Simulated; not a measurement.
# CH₈N₂Si₂: one molecule under many settings

Aim: run CH₈N₂Si₂ under a spread of inputs, and see what each costs and gives.

Computed with an electronic-structure code, Gaussian basis. Level: the settings change from run to run.

## 1. The geometry

The structure was relaxed beforehand with PBE0-D4 in a triple-zeta def2 set.

SMILES `N[SiH2]N1C[SiH2]1`, 13 atoms, charge 0, spin multiplicity 1.

Atoms are counted from 1 here; the program's logs count them from 0.

Bond lengths: N1–Si2 1.711 Å, N1–H6 1.006 Å, N1–H7 1.006 Å, Si2–N3 1.711 Å, Si2–H8 1.490 Å, Si2–H9 1.485 Å, N3–C4 1.491 Å, N3–Si5 1.698 Å, C4–Si5 1.831 Å, C4–H10 1.089 Å, C4–H11 1.091 Å, Si5–H12 1.481 Å, Si5–H13 1.481 Å. Angles: Si2–N1–H6 120.8°, Si2–N1–H7 122.4°, H6–N1–H7 111.9°, N1–Si2–N3 116.1°, N1–Si2–H8 104.0°, N1–Si2–H9 110.2°, N3–Si2–H8 110.7°, N3–Si2–H9 104.3°, H8–Si2–H9 111.8°, Si2–N3–C4 130.9°, Si2–N3–Si5 153.5°, C4–N3–Si5 69.7°, N3–C4–Si5 60.5°, N3–C4–H10 115.2°, N3–C4–H11 115.8°, Si5–C4–H10 121.4°, Si5–C4–H11 120.1°, H10–C4–H11 113.1° and more.

Coordinates:

```xyz
13
CH8N2Si2
N    -2.2077   -1.0736    0.0833
Si   -0.7594   -0.6810    0.9044
N     0.3105    0.3694    0.0811
C     1.1453    0.1551   -1.1351
Si    1.5556    1.5219    0.0122
H    -2.2736   -1.9064   -0.4765
H    -2.8694   -0.3734   -0.2076
H    -0.1151   -2.0020    1.1493
H    -1.0653    0.0267    2.1738
H     0.6414    0.3409   -2.0826
H     1.7496   -0.7528   -1.1432
H     1.2002    2.9293   -0.2800
H     2.7083    1.4112    0.9356
```

## 2. PBEsol/STO-3G

Set apart from the defaults: charge +1, multiplicity 2, high accuracy.

in.yaml reads:

```yaml
crystal:
  periodic: [false, false, false]
  atoms:
    - {symbol: N, position_ang: [-2.207722, -1.073640, 0.083273]}
    - {symbol: Si, position_ang: [-0.759418, -0.681013, 0.904400]}
    - {symbol: N, position_ang: [0.310543, 0.369407, 0.081132]}
    - {symbol: C, position_ang: [1.145266, 0.155148, -1.135089]}
    - {symbol: Si, position_ang: [1.555595, 1.521893, 0.012165]}
    - {symbol: H, position_ang: [-2.273623, -1.906448, -0.476513]}
    - {symbol: H, position_ang: [-2.869394, -0.373437, -0.207592]}
    - {symbol: H, position_ang: [-0.115134, -2.001984, 1.149338]}
    - {symbol: H, position_ang: [-1.065289, 0.026740, 2.173842]}
    - {symbol: H, position_ang: [0.641373, 0.340919, -2.082565]}
    - {symbol: H, position_ang: [1.749632, -0.752809, -1.143156]}
    - {symbol: H, position_ang: [1.200234, 2.929277, -0.279990]}
    - {symbol: H, position_ang: [2.708338, 1.411246, 0.935553]}
basis:
  gaussian: {orbitals: STO-3G}
total_charge: 1
magnetization: {spin_polarized: true, initial_magnetization: 1}
hamiltonian: {xc: {name: PBEsol}}
accuracy: high
output: {forces: true}
```

Run with:

```console
dft run in.yaml --threads 4 --pin off --events-out ev --progress --plain --max-ram 10444MiB
```

What it wrote:

```text
Functional definition: PBEsol
  name "PBEsol"
  cite "Perdew et al., Phys. Rev. Lett. 100, 136406 (2008) doi:10.1103/PhysRevLett.100.136406"
  cite "Perdew, Burke & Ernzerhof, Phys. Rev. Lett. 77, 3865 (1996) doi:10.1103/PhysRevLett.77.3865"
  parent pbesol
  exchange = pbesol_x
  correlation = pbesol_c
891 factors; integrals over basis functions are off by at most 1.3e-8 eV
mean field evaluation 1: about -19593.8659 eV, gradient 3.4e1 eV
mean field evaluation 2: about -19533.6254 eV, gradient 8.3e1 eV
mean field evaluation 4: about -19597.9971 eV, gradient 2.3e1 eV
mean field evaluation 8: about -19600.4837 eV, gradient 1.5e1 eV
mean field evaluation 16: about -19602.2633 eV, gradient 2.5e-5 eV
mean field evaluation 32: about -19602.0118 eV, gradient 1.5e-6 eV
mean field -19602.26330860 eV, -720.3698896996 hartree, gradient 9.9e-9 eV, S^2 0.752426; 2 other end points of the search recorded, 0 dependent functions left out
the calculation of the forces begins
reference -19602.26331164 eV, -720.3698898114 hartree; 28, 27 occupied and 13, 14 virtual orbitals, 891 factors
Total energy: -19602.26331164 eV, -720.3698898114 hartree
Atom 0 at    -2.207722    -1.073640     0.083273 Å, force     0.695208     0.464244     0.986249 eV/Å
Atom 1 at    -0.759418    -0.681013     0.904400 Å, force    -0.026225    -1.624348     3.326274 eV/Å
Atom 2 at     0.310543     0.369407     0.081132 Å, force    -0.701372    -1.125744    -0.477445 eV/Å
Atom 3 at     1.145266     0.155148    -1.135089 Å, force     0.247132     0.492545     0.082490 eV/Å
Atom 4 at     1.555595     1.521893     0.012165 Å, force     2.496316     3.015556    -0.070027 eV/Å
Atom 5 at    -2.273623    -1.906448    -0.476513 Å, force    -0.235221    -1.880090    -1.279929 eV/Å
Atom 6 at    -2.869394    -0.373437    -0.207592 Å, force    -1.550570     1.519431    -0.684081 eV/Å
Atom 7 at    -0.115134    -2.001984     1.149338 Å, force    -0.060051     0.697831    -0.298450 eV/Å
Atom 8 at    -1.065289     0.026740     2.173842 Å, force    -0.031875    -0.223232    -0.642825 eV/Å
Atom 9 at     0.641373     0.340919    -2.082565 Å, force    -0.240664     0.266652    -0.750157 eV/Å
Atom 10 at     1.749632    -0.752809    -1.143156 Å, force     0.122883    -0.805815    -0.042435 eV/Å
Atom 11 at     1.200234     2.929277    -0.279990 Å, force    -0.108369    -0.569531    -0.053377 eV/Å
Atom 12 at     2.708338     1.411246     0.935553 Å, force    -0.607192    -0.227499    -0.096286 eV/Å
Dipole moment:    -0.210901    -0.023437    -0.184376 e Å
```

Run time: 4.6 s. Hardware: 4 threads of Arm Neoverse V1, shared host.

Largest force 3.915 eV/Å, ⟨S²⟩ 0.752.

## 3. SPW92/ANO-RCC-VTZP

Options: coordinates scaled by 1.05, the search for lower states set to light.

in.yaml reads:

```yaml
crystal:
  periodic: [false, false, false]
  atoms:
    - {symbol: N, position_ang: [-2.318108, -1.127322, 0.087437]}
    - {symbol: Si, position_ang: [-0.797389, -0.715064, 0.949620]}
    - {symbol: N, position_ang: [0.326070, 0.387877, 0.085188]}
    - {symbol: C, position_ang: [1.202530, 0.162905, -1.191843]}
    - {symbol: Si, position_ang: [1.633375, 1.597987, 0.012773]}
    - {symbol: H, position_ang: [-2.387304, -2.001770, -0.500339]}
    - {symbol: H, position_ang: [-3.012864, -0.392109, -0.217971]}
    - {symbol: H, position_ang: [-0.120890, -2.102083, 1.206805]}
    - {symbol: H, position_ang: [-1.118553, 0.028077, 2.282534]}
    - {symbol: H, position_ang: [0.673442, 0.357965, -2.186693]}
    - {symbol: H, position_ang: [1.837113, -0.790449, -1.200314]}
    - {symbol: H, position_ang: [1.260245, 3.075741, -0.293989]}
    - {symbol: H, position_ang: [2.843755, 1.481808, 0.982331]}
basis:
  gaussian: {orbitals: ANO-RCC-VTZP}
hamiltonian: {xc: {name: SPW92}}
scf: {lower_state_search: light}
```

Launched as before.

What it wrote:

```text
Functional definition: SPW92
  name "SPW92"
  cite "Dirac, Proc. Camb. Phil. Soc. 26, 376 (1930) doi:10.1017/S0305004100016108"
  cite "Slater, Phys. Rev. 81, 385 (1951) doi:10.1103/PhysRev.81.385"
  cite "Perdew & Wang, Phys. Rev. B 45, 13244 (1992) doi:10.1103/PhysRevB.45.13244"
  exchange = slater_x
  correlation = pw_c
1831 factors; their error is unknown
mean field evaluation 1: about -19819.6795 eV, gradient 1.0e2 eV
mean field evaluation 2: about -19645.9093 eV, gradient 2.3e2 eV
mean field evaluation 4: about -19838.8567 eV, gradient 3.3e1 eV
mean field evaluation 8: about -19841.1875 eV, gradient 5.0e-1 eV
mean field evaluation 16: about -19841.1377 eV, gradient 4.7e-4 eV
mean field -19841.13766816 eV, -729.1483604986 hartree, gradient 4.3e-5 eV, S^2 0.000000; 0 other end points of the search recorded, 0 dependent functions left out
reference -19841.13773799 eV, -729.1483630650 hartree; 28, 28 occupied and 242, 242 virtual orbitals, 1831 factors
Total energy: -19841.13773799 eV, -729.1483630650 hartree
Relativity: scalar
```

Wall time 3.9 s (4 threads of Arm Neoverse V1, shared host); peak memory 0.55 GiB.

## 4. BLYP/def2-TZVPP

This run has a grid of angular degree 11.

in.yaml reads:

```yaml
crystal:
  periodic: [false, false, false]
  atoms:
    - {symbol: N, position_ang: [-2.207722, -1.073640, 0.083273]}
    - {symbol: Si, position_ang: [-0.759418, -0.681013, 0.904400]}
    - {symbol: N, position_ang: [0.310543, 0.369407, 0.081132]}
    - {symbol: C, position_ang: [1.145266, 0.155148, -1.135089]}
    - {symbol: Si, position_ang: [1.555595, 1.521893, 0.012165]}
    - {symbol: H, position_ang: [-2.273623, -1.906448, -0.476513]}
    - {symbol: H, position_ang: [-2.869394, -0.373437, -0.207592]}
    - {symbol: H, position_ang: [-0.115134, -2.001984, 1.149338]}
    - {symbol: H, position_ang: [-1.065289, 0.026740, 2.173842]}
    - {symbol: H, position_ang: [0.641373, 0.340919, -2.082565]}
    - {symbol: H, position_ang: [1.749632, -0.752809, -1.143156]}
    - {symbol: H, position_ang: [1.200234, 2.929277, -0.279990]}
    - {symbol: H, position_ang: [2.708338, 1.411246, 0.935553]}
basis:
  gaussian: {orbitals: def2-TZVPP, final_grid: {core_spheres: 5, valence_spheres: 4, degree: 11}}
hamiltonian: {xc: {name: BLYP}}
```

The command is unchanged.

What it wrote:

```text
Functional definition: BLYP
  name "BLYP"
  cite "Becke, Phys. Rev. A 38, 3098 (1988) doi:10.1103/PhysRevA.38.3098"
  cite "Lee, Yang & Parr, Phys. Rev. B 37, 785 (1988) doi:10.1103/PhysRevB.37.785"
  parameter beta = 0.0042
  parameter a = 0.04918
  parameter b = 0.132
  parameter c = 0.2533
  parameter d = 0.349
  exchange = b88_x(beta = beta)
  correlation = lyp_c(a = a, b = b, c = c, d = d)
1538 factors; their error is unknown
mean field evaluation 1: about -19879.3553 eV, gradient 1.1e2 eV
mean field evaluation 2: about -19711.3116 eV, gradient 2.4e2 eV
mean field evaluation 4: about -19901.9429 eV, gradient 2.8e1 eV
mean field evaluation 8: about -19903.5633 eV, gradient 2.6e-1 eV
mean field evaluation 16: about -19903.4899 eV, gradient 1.3e-3 eV
mean field -19903.48993772 eV, -731.4397641410 hartree, gradient 5.6e-5 eV, S^2 0.000000; 0 other end points of the search recorded, 0 dependent functions left out
reference -19903.49034660 eV, -731.4397791671 hartree; 28, 28 occupied and 261, 261 virtual orbitals, 1538 factors
Total energy: -19903.49034660 eV, -731.4397791671 hartree
```

Wall time 1.3 s (4 threads of Arm Neoverse V1, shared host); peak memory 0.41 GiB.

## 5. B2PLYP/cc-pVDZ

Changes to in.yaml since step 4:

```diff
@@ -17,3 +17,4 @@
 basis:
-  gaussian: {orbitals: def2-TZVPP, final_grid: {core_spheres: 5, valence_spheres: 4, degree: 11}}
-hamiltonian: {xc: {name: BLYP}}
+  gaussian: {orbitals: cc-pVDZ}
+hamiltonian: {xc: {name: B2PLYP}}
+output: {forces: true}
```

Same command.

What it wrote:

```text
Functional definition: B2PLYP
  name "B2PLYP"
  cite "Grimme, J. Chem. Phys. 124, 034108 (2006) doi:10.1063/1.2148954"
  cite "Becke, Phys. Rev. A 38, 3098 (1988) doi:10.1103/PhysRevA.38.3098"
  cite "Lee, Yang & Parr, Phys. Rev. B 37, 785 (1988) doi:10.1103/PhysRevB.37.785"
  parameter a = 0.53
  parameter c = 0.27
  exchange = (1 - a)*b88_x + a*exact_x
  correlation = (1 - c)*lyp_c + c*(mp2_os + mp2_ss)
1113 factors; integrals over basis functions are off by at most 1.4e-3 eV
mean field evaluation 1: about -19877.3956 eV, gradient 5.9e1 eV
mean field evaluation 2: about -19877.8962 eV, gradient 5.9e1 eV
mean field evaluation 4: about -19884.9686 eV, gradient 6.4e0 eV
mean field evaluation 8: about -19885.0767 eV, gradient 4.3e-1 eV
mean field evaluation 16: about -19885.0772 eV, gradient 1.3e-4 eV
mean field -19885.07722478 eV, -730.7631094212 hartree, gradient 7.6e-6 eV, S^2 0.000000; 0 other end points of the search recorded, 0 dependent functions left out
13 core orbitals not correlated: weight in the atoms' cores, before any rotation towards them, 1.000 or more for the frozen orbitals, at most 0.000 for the correlated occupied ones
reference -19885.07742257 eV, -730.7631166898 hartree; 15, 15 occupied and 90, 90 virtual orbitals, 1113 factors
second order -22.58114123 eV of doubles, -0.00000000 eV of singles
the calculation of the forces begins
Total energy: -19891.17433070 eV, -730.9871739311 hartree
Atom 0 at    -2.207722    -1.073640     0.083273 Å, force    -0.428659    -0.183531     0.046791 eV/Å
Atom 1 at    -0.759418    -0.681013     0.904400 Å, force    -0.011029    -0.374221     0.705685 eV/Å
Atom 2 at     0.310543     0.369407     0.081132 Å, force    -0.290058    -0.022415    -0.221593 eV/Å
Atom 3 at     1.145266     0.155148    -1.135089 Å, force     0.003061    -0.216669    -0.254468 eV/Å
Atom 4 at     1.555595     1.521893     0.012165 Å, force     0.799406     0.995692     0.279722 eV/Å
Atom 5 at    -2.273623    -1.906448    -0.476513 Å, force    -0.021568    -0.282652    -0.243426 eV/Å
Atom 6 at    -2.869394    -0.373437    -0.207592 Å, force    -0.222496     0.257222    -0.148004 eV/Å
Atom 7 at    -0.115134    -2.001984     1.149338 Å, force     0.035757    -0.108670     0.029532 eV/Å
Atom 8 at    -1.065289     0.026740     2.173842 Å, force    -0.017111     0.041003     0.107553 eV/Å
Atom 9 at     0.641373     0.340919    -2.082565 Å, force    -0.135282     0.060090    -0.293772 eV/Å
Atom 10 at     1.749632    -0.752809    -1.143156 Å, force     0.196074    -0.265894    -0.013446 eV/Å
Atom 11 at     1.200234     2.929277    -0.279990 Å, force    -0.007414     0.097001    -0.034088 eV/Å
Atom 12 at     2.708338     1.411246     0.935553 Å, force     0.099320     0.003043     0.039514 eV/Å
Dipole moment:    -0.018013     0.066966    -0.291074 e Å
```

Wall time 4.9 s (4 threads of Arm Neoverse V1, shared host); peak memory 0.29 GiB.

Largest force 1.307 eV/Å, dipole 1.44 D.

## 6. RPBE/ANO-RCC-VTZP

Set apart from the defaults: charge -1, multiplicity 2, atoms shaken by 0.15 Å, D3(BJ) dispersion.

in.yaml reads:

```yaml
crystal:
  periodic: [false, false, false]
  atoms:
    - {symbol: N, position_ang: [-2.392032, -1.006314, 0.287323]}
    - {symbol: Si, position_ang: [-0.886666, -0.714629, 0.972402]}
    - {symbol: N, position_ang: [0.219896, 0.347192, -0.088338]}
    - {symbol: C, position_ang: [1.103871, -0.160852, -1.057224]}
    - {symbol: Si, position_ang: [1.328263, 1.675769, 0.214903]}
    - {symbol: H, position_ang: [-2.031154, -1.768730, -0.115542]}
    - {symbol: H, position_ang: [-2.683341, -0.434050, -0.184460]}
    - {symbol: H, position_ang: [-0.255768, -2.090114, 1.381555]}
    - {symbol: H, position_ang: [-1.142273, -0.159762, 2.243699]}
    - {symbol: H, position_ang: [0.645894, 0.277338, -2.083428]}
    - {symbol: H, position_ang: [1.953082, -0.660139, -1.163195]}
    - {symbol: H, position_ang: [1.253233, 2.910865, 0.001312]}
    - {symbol: H, position_ang: [2.798446, 1.440189, 0.918928]}
basis:
  gaussian: {orbitals: ANO-RCC-VTZP}
total_charge: -1
magnetization: {spin_polarized: true, initial_magnetization: 1}
hamiltonian: {xc: {name: RPBE}, dispersion: d3bj}
output: {forces: true}
```

Same command.

What it wrote:

```text
Functional definition: RPBE
  name "RPBE"
  cite "Hammer, Hansen & Nørskov, Phys. Rev. B 59, 7413 (1999) doi:10.1103/PhysRevB.59.7413"
  cite "Perdew, Burke & Ernzerhof, Phys. Rev. Lett. 77, 3865 (1996) doi:10.1103/PhysRevLett.77.3865"
  parameter kappa = 0.804
  parameter beta = 0.06672455060314922
  exchange = rpbe_x(kappa = kappa, mu = beta*pi^2/3)
  correlation = pbe_c(beta = beta)
1831 factors; their error is unknown
mean field evaluation 1: about -19919.2600 eV, gradient 5.8e1 eV
mean field evaluation 2: about -19842.6157 eV, gradient 1.2e2 eV
mean field evaluation 4: about -19931.4674 eV, gradient 2.0e1 eV
mean field evaluation 8: about -19933.5837 eV, gradient 1.9e0 eV
mean field evaluation 16: about -19933.5593 eV, gradient 2.7e-2 eV
mean field evaluation 32: about -19933.5593 eV, gradient 5.8e-5 eV
mean field evaluation 64: about -19930.1824 eV, gradient 4.6e0 eV
mean field -19933.55932858 eV, -732.5447938736 hartree, gradient 1.6e-5 eV, S^2 0.755272; 10 other end points of the search recorded, 0 dependent functions left out
the calculation of the forces begins
reference -19933.55940459 eV, -732.5447966667 hartree; 29, 28 occupied and 241, 242 virtual orbitals, 1831 factors
Total energy: -19935.21482070 eV, -732.6056320869 hartree
Relativity: scalar
Atom 0 at    -2.392032    -1.006314     0.287323 Å, force     5.271360   -11.294712    13.383315 eV/Å
Atom 1 at    -0.886666    -0.714629     0.972402 Å, force     3.807804     1.144904     0.185703 eV/Å
Atom 2 at     0.219896     0.347192    -0.088338 Å, force    -1.447210    -1.031367     3.856465 eV/Å
Atom 3 at     1.103871    -0.160852    -1.057224 Å, force    -4.686788     4.655619    -4.568112 eV/Å
Atom 4 at     1.328263     1.675769     0.214903 Å, force     2.314481    -7.647499     2.249923 eV/Å
Atom 5 at    -2.031154    -1.768730    -0.115542 Å, force     0.163820    -4.345985    -3.354334 eV/Å
Atom 6 at    -2.683341    -0.434050    -0.184460 Å, force    -7.551750    13.997400   -12.257295 eV/Å
Atom 7 at    -0.255768    -2.090114     1.381555 Å, force    -0.358805     0.647256    -0.700090 eV/Å
Atom 8 at    -1.142273    -0.159762     2.243699 Å, force    -0.045826     1.222680     1.551458 eV/Å
Atom 9 at     0.645894     0.277338    -2.083428 Å, force     1.431996    -1.335259     1.275670 eV/Å
Atom 10 at     1.953082    -0.660139    -1.163195 Å, force     3.593590    -2.576896     0.704903 eV/Å
Atom 11 at     1.253233     2.910865     0.001312 Å, force    -1.091641     6.637497    -1.751989 eV/Å
Atom 12 at     2.798446     1.440189     0.918928 Å, force    -1.401031    -0.073639    -0.575617 eV/Å
Dipole moment:    -0.376210     0.125723     0.207418 e Å
```

Wall time 31 s (4 threads of Arm Neoverse V1, shared host); peak memory 0.99 GiB.

Largest force 20.080 eV/Å, ⟨S²⟩ 0.755.

## 7. r2SCAN50/aug-pcseg-2

Set apart from the defaults: unrestricted orbitals, D4 dispersion, high accuracy.

in.yaml reads:

```yaml
crystal:
  periodic: [false, false, false]
  atoms:
    - {symbol: N, position_ang: [-2.207722, -1.073640, 0.083273]}
    - {symbol: Si, position_ang: [-0.759418, -0.681013, 0.904400]}
    - {symbol: N, position_ang: [0.310543, 0.369407, 0.081132]}
    - {symbol: C, position_ang: [1.145266, 0.155148, -1.135089]}
    - {symbol: Si, position_ang: [1.555595, 1.521893, 0.012165]}
    - {symbol: H, position_ang: [-2.273623, -1.906448, -0.476513]}
    - {symbol: H, position_ang: [-2.869394, -0.373437, -0.207592]}
    - {symbol: H, position_ang: [-0.115134, -2.001984, 1.149338]}
    - {symbol: H, position_ang: [-1.065289, 0.026740, 2.173842]}
    - {symbol: H, position_ang: [0.641373, 0.340919, -2.082565]}
    - {symbol: H, position_ang: [1.749632, -0.752809, -1.143156]}
    - {symbol: H, position_ang: [1.200234, 2.929277, -0.279990]}
    - {symbol: H, position_ang: [2.708338, 1.411246, 0.935553]}
basis:
  gaussian: {orbitals: aug-pcseg-2}
magnetization: {spin_polarized: true, initial_magnetization: 0}
hamiltonian: {xc: {name: r2SCAN50}, dispersion: d4}
accuracy: high
output: {forces: true}
```

Launched as before.

What it wrote:

```text
Functional definition: r2SCAN50
  name "r2SCAN50"
  cite "Bursch, Neugebauer, Ehlert & Grimme, J. Chem. Phys. 156, 134105 (2022) doi:10.1063/5.0086040"
  cite "Furness, Kaplan, Ning, Perdew & Sun, J. Phys. Chem. Lett. 11, 8208 (2020) doi:10.1021/acs.jpclett.0c02405"
  cite "Furness, Kaplan, Ning, Perdew & Sun, J. Phys. Chem. Lett. 11, 9248 (2020) doi:10.1021/acs.jpclett.0c03077"
  parent r2scan
  parameter a = 0.5
  parameter k0 = 0.174
  parameter k1 = 0.065
  parameter a1 = 4.9479
  exchange = (1 - a)*r2scan_x(k0 = k0, k1 = k1, a1 = a1) + a*exact_x
  correlation = r2scan_c
6436 factors; integrals over basis functions are off by at most 3.7e-9 eV
mean field evaluation 1: about -19889.8776 eV, gradient 5.1e1 eV
mean field evaluation 2: about -19884.9509 eV, gradient 5.8e1 eV
mean field evaluation 4: about -19900.3086 eV, gradient 3.4e0 eV
mean field evaluation 8: about -19900.4842 eV, gradient 1.1e-1 eV
mean field evaluation 16: about -19900.4843 eV, gradient 5.4e-5 eV
mean field -19900.48429156 eV, -731.3293086821 hartree, gradient 2.2e-8 eV, S^2 0.000000; 0 other end points of the search recorded, 0 dependent functions left out
the calculation of the forces begins
reference -19900.48429659 eV, -731.3293088669 hartree; 28, 28 occupied and 394, 394 virtual orbitals, 6436 factors
Total energy: -19900.58546315 eV, -731.3330266695 hartree
Atom 0 at    -2.207722    -1.073640     0.083273 Å, force    -0.005483     0.050811    -0.222437 eV/Å
Atom 1 at    -0.759418    -0.681013     0.904400 Å, force     0.008891     0.067889    -0.166179 eV/Å
Atom 2 at     0.310543     0.369407     0.081132 Å, force     0.211278     0.023782    -0.013875 eV/Å
Atom 3 at     1.145266     0.155148    -1.135089 Å, force    -0.002729     0.052278     0.054731 eV/Å
Atom 4 at     1.555595     1.521893     0.012165 Å, force    -0.296474    -0.361091    -0.092078 eV/Å
Atom 5 at    -2.273623    -1.906448    -0.476513 Å, force     0.022539     0.416942     0.275322 eV/Å
Atom 6 at    -2.869394    -0.373437    -0.207592 Å, force     0.325826    -0.356268     0.131661 eV/Å
Atom 7 at    -0.115134    -2.001984     1.149338 Å, force    -0.092788     0.216930    -0.034349 eV/Å
Atom 8 at    -1.065289     0.026740     2.173842 Å, force     0.035823    -0.125316    -0.196359 eV/Å
Atom 9 at     0.641373     0.340919    -2.082565 Å, force     0.152082    -0.068763     0.339798 eV/Å
Atom 10 at     1.749632    -0.752809    -1.143156 Å, force    -0.224772     0.302120     0.023153 eV/Å
Atom 11 at     1.200234     2.929277    -0.279990 Å, force     0.064238    -0.240281     0.051317 eV/Å
Atom 12 at     2.708338     1.411246     0.935553 Å, force    -0.198432     0.020965    -0.150704 eV/Å
Dipole moment:     0.046065     0.117194    -0.257515 e Å
```

Run time: 2.2 min. Hardware: 4 threads of Arm Neoverse V1, shared host; peak memory 7.7 GiB.

Largest force 0.500 eV/Å, dipole 1.38 D, ⟨S²⟩ 0.000.

## 8. SVWN5/6-31G*

Set apart from the defaults: a grid of angular degree 47, high accuracy.

Changes to in.yaml since step 7:

```diff
@@ -17,6 +17,4 @@
 basis:
-  gaussian: {orbitals: aug-pcseg-2}
-magnetization: {spin_polarized: true, initial_magnetization: 0}
-hamiltonian: {xc: {name: r2SCAN50}, dispersion: d4}
+  gaussian: {orbitals: "6-31G*", final_grid: {core_spheres: 20, valence_spheres: 16, degree: 47}}
+hamiltonian: {xc: {name: SVWN5}}
 accuracy: high
-output: {forces: true}
```

Same command.

What it wrote:

```text
Functional definition: SVWN5
  name "SVWN5"
  cite "Dirac, Proc. Camb. Phil. Soc. 26, 376 (1930) doi:10.1017/S0305004100016108"
  cite "Slater, Phys. Rev. 81, 385 (1951) doi:10.1103/PhysRev.81.385"
  cite "Vosko, Wilk & Nusair, Can. J. Phys. 58, 1200 (1980) doi:10.1139/p80-159"
  exchange = slater_x
  correlation = vwn5_c
2343 factors; integrals over basis functions are off by at most 3.9e-9 eV
mean field evaluation 1: about -19785.8986 eV, gradient 9.1e1 eV
mean field evaluation 2: about -19709.5398 eV, gradient 1.8e2 eV
mean field evaluation 4: about -19802.4607 eV, gradient 2.2e1 eV
mean field evaluation 8: about -19803.4803 eV, gradient 2.3e-1 eV
mean field evaluation 16: about -19803.4805 eV, gradient 1.8e-5 eV
mean field -19803.48048106 eV, -727.7644843978 hartree, gradient 8.7e-8 eV, S^2 0.000000; 0 other end points of the search recorded, 0 dependent functions left out
reference -19803.48048512 eV, -727.7644845469 hartree; 28, 28 occupied and 71, 71 virtual orbitals, 2343 factors
Total energy: -19803.48048512 eV, -727.7644845469 hartree
```

Run time: 1.7 s. Hardware: 4 threads of Arm Neoverse V1, shared host; peak memory 0.27 GiB.

(Part 1 of 2 ends here.)
